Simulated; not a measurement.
# C₂H₄FGaO: one molecule under many settings, part 2 of 2

Gaussian basis; the settings change from run to run. Earlier steps stand in the parts before.

## Step 6: r2SCANh/6-31G

Options: atoms shaken by 0.08 Å, finite nuclei.

The input, in.yaml:

```yaml
crystal:
  periodic: [false, false, false]
  atoms:
    - {symbol: O, position_ang: [-0.780480, 1.211870, 0.499095]}
    - {symbol: C, position_ang: [0.320001, 0.567784, 0.152489]}
    - {symbol: Ga, position_ang: [-0.559464, -2.109854, -0.086950]}
    - {symbol: C, position_ang: [0.569124, 0.288810, -1.013849]}
    - {symbol: F, position_ang: [-0.078766, 0.352808, -2.159133]}
    - {symbol: H, position_ang: [-1.165780, 0.897198, 1.376993]}
    - {symbol: H, position_ang: [1.015860, 0.250818, 1.086269]}
    - {symbol: H, position_ang: [-0.783097, -1.376445, 1.442055]}
    - {symbol: H, position_ang: [1.673304, -0.036258, -1.230580]}
basis:
  gaussian: {orbitals: 6-31G, nuclear_model: gaussian}
hamiltonian: {xc: {name: r2SCANh}}
output: {forces: true}
```

Run with:

```sh
$ dft run in.yaml --threads 4 --pin off --events-out ev --progress --plain --max-ram 10444MiB
```

The log of the run, shortened:

```text
Functional definition: r2SCANh
  name "r2SCANh"
  cite "Bursch, Neugebauer, Ehlert & Grimme, J. Chem. Phys. 156, 134105 (2022) doi:10.1063/5.0086040"
  cite "Furness, Kaplan, Ning, Perdew & Sun, J. Phys. Chem. Lett. 11, 8208 (2020) doi:10.1021/acs.jpclett.0c02405"
  cite "Furness, Kaplan, Ning, Perdew & Sun, J. Phys. Chem. Lett. 11, 9248 (2020) doi:10.1021/acs.jpclett.0c03077"
  parent r2scan
[...]
782 factors; integrals over basis functions are off by at most 4.0e-4 eV
[...]
mean field -59261.07057466 eV, -2177.8041750224 hartree, gradient 1.9e-5 eV, S^2 0.000000; 0 other end points of the search recorded, 0 dependent functions left out
[...]
reference -59261.07058583 eV, -2177.8041754329 hartree; 32, 32 occupied and 41, 41 virtual orbitals, 782 factors
Total energy: -59261.07058583 eV, -2177.8041754329 hartree
Atom 0 at    -0.780480     1.211870     0.499095 Å, force    -3.286353     0.981574     2.185950 eV/Å
Atom 1 at     0.320001     0.567784     0.152489 Å, force     0.005509     0.576110    10.755916 eV/Å
Atom 2 at    -0.559464    -2.109854    -0.086950 Å, force     0.060860     0.036585    -0.082855 eV/Å
Atom 3 at     0.569124     0.288810    -1.013849 Å, force     8.276542    -4.241373    -7.476908 eV/Å
Atom 4 at    -0.078766     0.352808    -2.159133 Å, force    -2.233761     0.918206    -1.868283 eV/Å
Atom 5 at    -1.165780     0.897198     1.376993 Å, force     0.572733     0.405307    -1.238592 eV/Å
Atom 6 at     1.015860     0.250818     1.086269 Å, force    -1.142353     0.948507    -2.784342 eV/Å
Atom 7 at    -0.783097    -1.376445     1.442055 Å, force    -0.081207     0.048067     0.102088 eV/Å
Atom 8 at     1.673304    -0.036258    -1.230580 Å, force    -2.171969     0.327016     0.407027 eV/Å
Dipole moment:     0.279640     0.012147     0.483341 e Å
```

Wall time 1.4 s (4 threads of Intel Xeon 6975P-C, shared host).

Largest force 11.933 eV/Å, dipole 2.68 D.

## Step 7: B97M-V/aug-cc-pVTZ

Options: a point charge of -1.00 e beside it.

The input, in.yaml:

```yaml
crystal:
  periodic: [false, false, false]
  atoms:
    - {symbol: O, position_ang: [-0.846272, 1.175786, 0.496742]}
    - {symbol: C, position_ang: [0.309052, 0.544627, 0.215099]}
    - {symbol: Ga, position_ang: [-0.625854, -2.112428, -0.133696]}
    - {symbol: C, position_ang: [0.663894, 0.229845, -1.035755]}
    - {symbol: F, position_ang: [-0.105783, 0.525484, -2.083040]}
    - {symbol: H, position_ang: [-1.142462, 0.883903, 1.366476]}
    - {symbol: H, position_ang: [1.003906, 0.329408, 1.018866]}
    - {symbol: H, position_ang: [-0.804675, -1.455604, 1.430119]}
    - {symbol: H, position_ang: [1.636894, -0.167321, -1.291813]}
basis:
  gaussian: {orbitals: aug-cc-pVTZ, point_charges: [{charge: -1.00, position_ang: [5.769, -0.023, -0.059]}]}
hamiltonian: {xc: {name: B97M-V}}
```

Same command.

The log of the run, shortened:

```text
Functional definition: B97M-V
  name "B97M-V"
  cite "Mardirossian & Head-Gordon, J. Chem. Phys. 142, 074111 (2015) doi:10.1063/1.4907719"
  cite "Becke, J. Chem. Phys. 107, 8554 (1997) doi:10.1063/1.475007"
  cite "Vydrov & Van Voorhis, J. Chem. Phys. 133, 244103 (2010) doi:10.1063/1.3521275"
  # Of w^i u^j: cxij and so on, Table III.
[...]
  gx(w, u) = cx00 + cx01*u + cx02*u^2 + (cx10 + cx11*u)*w
  gss(w, u) = css00 + css02*u^2 + css10*w + (css32*w^3 + css42*w^4)*u^2
  gos(w, u) = cos00 + cos01*u + cos03*u^3 + cos10*w + cos32*w^3*u^2
[...]
      + integral(e_c_pw_mod_opposite_spin*gos(b97_w_opposite, b97_u_opposite)) + vv10(b, c)
1512 factors; their error is unknown
[...]
mean field -59271.48055619 eV, -2178.1867347874 hartree, gradient 3.8e-5 eV, S^2 0.000000; 0 other end points of the search recorded, 0 dependent functions left out
reference -59271.48065592 eV, -2178.1867384525 hartree; 32, 32 occupied and 303, 303 virtual orbitals, 1512 factors
Total energy: -59271.48065592 eV, -2178.1867384525 hartree
```

Run time: 8 s. Hardware: 4 threads of Intel Xeon 6975P-C, shared host; peak memory 0.69 GiB.

## Step 8: PBEsol/aug-cc-pVTZ

Options: D4 dispersion.

Edit in.yaml of step 7 so:

```diff
@@ -13,3 +13,4 @@
 basis:
-  gaussian: {orbitals: aug-cc-pVTZ, point_charges: [{charge: -1.00, position_ang: [5.769, -0.023, -0.059]}]}
-hamiltonian: {xc: {name: B97M-V}}
+  gaussian: {orbitals: aug-cc-pVTZ}
+hamiltonian: {xc: {name: PBEsol}, dispersion: d4}
+output: {forces: true}
```

The command is unchanged.

The log of the run, shortened:

```text
Functional definition: PBEsol
  name "PBEsol"
  cite "Perdew et al., Phys. Rev. Lett. 100, 136406 (2008) doi:10.1103/PhysRevLett.100.136406"
  cite "Perdew, Burke & Ernzerhof, Phys. Rev. Lett. 77, 3865 (1996) doi:10.1103/PhysRevLett.77.3865"
  parent pbesol
[...]
1512 factors; their error is unknown
[...]
mean field -59204.40323697 eV, -2175.7216887727 hartree, gradient 5.5e-5 eV, S^2 0.000000; 0 other end points of the search recorded, 0 dependent functions left out
[...]
reference -59204.40330525 eV, -2175.7216912821 hartree; 32, 32 occupied and 303, 303 virtual orbitals, 1512 factors
Total energy: -59204.47143741 eV, -2175.7241950927 hartree
Atom 0 at    -0.846272     1.175786     0.496742 Å, force    -0.108839     0.359616    -0.517740 eV/Å
Atom 1 at     0.309052     0.544627     0.215099 Å, force    -0.198987    -0.032088     0.371193 eV/Å
Atom 2 at    -0.625854    -2.112428    -0.133696 Å, force     0.082231     0.114043    -0.079822 eV/Å
Atom 3 at     0.663894     0.229845    -1.035755 Å, force     0.019522    -0.216719    -0.277360 eV/Å
Atom 4 at    -0.105783     0.525484    -2.083040 Å, force    -0.224983     0.112155    -0.311034 eV/Å
Atom 5 at    -1.142462     0.883903     1.366476 Å, force    -0.171824    -0.197255     0.566988 eV/Å
Atom 6 at     1.003906     0.329408     1.018866 Å, force     0.241408    -0.084413     0.269989 eV/Å
Atom 7 at    -0.804675    -1.455604     1.430119 Å, force     0.004338     0.069987     0.058125 eV/Å
Atom 8 at     1.636894    -0.167321    -1.291813 Å, force     0.357134    -0.125325    -0.080339 eV/Å
Dipole moment:     0.300025     0.031636     0.309130 e Å
```

It took 3.1 s on 4 threads of Intel Xeon 6975P-C, shared host; peak memory 0.59 GiB.

Largest force 0.640 eV/Å, dipole 2.07 D.

## Step 9: CAM-B3LYP/cc-pVTZ-DK

This run has charge +1, multiplicity 2, restricted open-shell orbitals, D4 dispersion.

Edit in.yaml of step 8 so:

```diff
@@ -13,4 +13,6 @@
 basis:
-  gaussian: {orbitals: aug-cc-pVTZ}
-hamiltonian: {xc: {name: PBEsol}, dispersion: d4}
+  gaussian: {orbitals: cc-pVTZ-DK}
+total_charge: 1
+magnetization: {spin_polarized: false, initial_magnetization: 1}
+hamiltonian: {xc: {name: CAM-B3LYP}, dispersion: d4}
 output: {forces: true}
```

The command is unchanged.

The log of the run, shortened:

```text
Functional definition: CAM-B3LYP
  name "CAM-B3LYP"
  cite "Yanai, Tew & Handy, Chem. Phys. Lett. 393, 51 (2004) doi:10.1016/j.cplett.2004.06.011"
  cite "Iikura, Tsuneda, Yanai & Hirao, J. Chem. Phys. 115, 3540 (2001) doi:10.1063/1.1383587"
  cite "Becke, Phys. Rev. A 38, 3098 (1988) doi:10.1103/PhysRevA.38.3098"
  cite "Lee, Yang & Parr, Phys. Rev. B 37, 785 (1988) doi:10.1103/PhysRevB.37.785"
  cite "Vosko, Wilk & Nusair, Can. J. Phys. 58, 1200 (1980) doi:10.1139/p80-159"
[...]
  # Exact exchange under (alpha + beta erf(omega r))/r, Becke's under what is left of 1/r.
[...]
1284 factors; their error is unknown
301 factors; integrals over basis functions are off by at most 1.0e-5 eV
[...]
mean field -59797.23641782 eV, -2197.5079063323 hartree, gradient 1.6e-5 eV, S^2 0.750000; 4 other end points of the search recorded, 0 dependent functions left out
[...]
Total energy: -59797.39585158 eV, -2197.5137654148 hartree
Relativity: scalar
Atom 0 at    -0.846272     1.175786     0.496742 Å, force     0.477575    -0.873952    -0.164221 eV/Å
Atom 1 at     0.309052     0.544627     0.215099 Å, force    -0.374790     0.377969     0.101944 eV/Å
Atom 2 at    -0.625854    -2.112428    -0.133696 Å, force     0.221952     0.983050     0.651735 eV/Å
Atom 3 at     0.663894     0.229845    -1.035755 Å, force    -0.133501    -0.351795    -0.719383 eV/Å
Atom 4 at    -0.105783     0.525484    -2.083040 Å, force     0.145326    -0.053799     0.355525 eV/Å
Atom 5 at    -1.142462     0.883903     1.366476 Å, force    -0.113051     0.504921     0.270882 eV/Å
Atom 6 at     1.003906     0.329408     1.018866 Å, force    -0.031398    -0.028614     0.029072 eV/Å
Atom 7 at    -0.804675    -1.455604     1.430119 Å, force    -0.231195    -0.679584    -0.527559 eV/Å
Atom 8 at     1.636894    -0.167321    -1.291813 Å, force     0.039083     0.121804     0.002005 eV/Å
Dipole moment:     0.180939    -0.737306     0.652141 e Å
```

Wall time 7 s (4 threads of Intel Xeon 6975P-C, shared host); peak memory 1 GiB.

Largest force 1.200 eV/Å.

## Step 10: wPBEh/6-31G

Options: charge +1, multiplicity 2.

Edit in.yaml of step 9 so:

```diff
@@ -13,6 +13,5 @@
 basis:
-  gaussian: {orbitals: cc-pVTZ-DK}
+  gaussian: {orbitals: 6-31G}
 total_charge: 1
-magnetization: {spin_polarized: false, initial_magnetization: 1}
-hamiltonian: {xc: {name: CAM-B3LYP}, dispersion: d4}
-output: {forces: true}
+magnetization: {spin_polarized: true, initial_magnetization: 1}
+hamiltonian: {xc: {name: wPBEh}}
```

Same command.

The log of the run, shortened:

```text
Functional definition: wPBEh
  name "wPBEh"
  cite "Heyd, Scuseria & Ernzerhof, J. Chem. Phys. 118, 8207 (2003) doi:10.1063/1.1564060"
  cite "Krukau, Vydrov, Izmaylov & Scuseria, J. Chem. Phys. 125, 224106 (2006) doi:10.1063/1.2404663"
  cite "Heyd & Scuseria, J. Chem. Phys. 120, 7274 (2004) doi:10.1063/1.1668634"
  cite "Ernzerhof & Perdew, J. Chem. Phys. 109, 3313 (1998) doi:10.1063/1.476928"
  cite "Perdew, Burke & Ernzerhof, Phys. Rev. Lett. 77, 3865 (1996) doi:10.1103/PhysRevLett.77.3865"
  parent pbe
[...]
782 factors; integrals over basis functions are off by at most 4.0e-4 eV
103 factors; integrals over basis functions are off by at most 3.4e-7 eV
[...]
mean field -59245.90625762 eV, -2177.2468966499 hartree, gradient 3.5e-5 eV, S^2 0.759840; 1 other end points of the search recorded, 0 dependent functions left out
reference -59245.90629899 eV, -2177.2468981702 hartree; 32, 31 occupied and 41, 42 virtual orbitals, 782 factors
Total energy: -59245.90629899 eV, -2177.2468981702 hartree
```

Wall time 1.4 s (4 threads of Intel Xeon 6975P-C, shared host).

⟨S²⟩ 0.760.

## Step 11: All runs side by side

```csv
level,charge,multiplicity,geometry,functions,energy (eV),time
wB97M-V/x2c-TZVPPall,-1,2,relaxed,228,-59797.355,83 s
B3LYP5/def2-TZVP,0,1,shaken,196,-59275.505,1.5 s
revPBE0/6-31G,1,2,relaxed,73,-59252.999,3.5 s
PBE-QIDH/def2-TZVPP,0,3,relaxed,228,-59255.362,24 s
r2SCANh/6-31G,0,1,shaken,73,-59261.071,1.4 s
B97M-V/aug-cc-pVTZ,0,1,"relaxed, point charge",335,-59271.481,8 s
PBEsol/aug-cc-pVTZ,0,1,relaxed,335,-59204.471,3.1 s
CAM-B3LYP/cc-pVTZ-DK,1,2,relaxed,219,-59797.396,7 s
wPBEh/6-31G,1,2,relaxed,73,-59245.906,1.4 s
```

## Step 12: Results

What follows sums up all 2 parts.

```
quantity                       value
    runs                           9
quickest        r2SCANh/6-31G, 1.4 s
 slowest  wB97M-V/x2c-TZVPPall, 83 s
```

The runs differ in state or geometry as well as level, so their energies can't be set against each other. Run time spans a factor of 61, from r2SCANh/6-31G to wB97M-V/x2c-TZVPPall. The jobs differ in tasks and options as well as level. At the PBE0-D4/def2-TZVP geometry and in the same state, the sound runs without point charges leave forces up to 0.64 eV/Å (PBEsol/aug-cc-pVTZ), against 11.9 eV/Å where the atoms were moved.
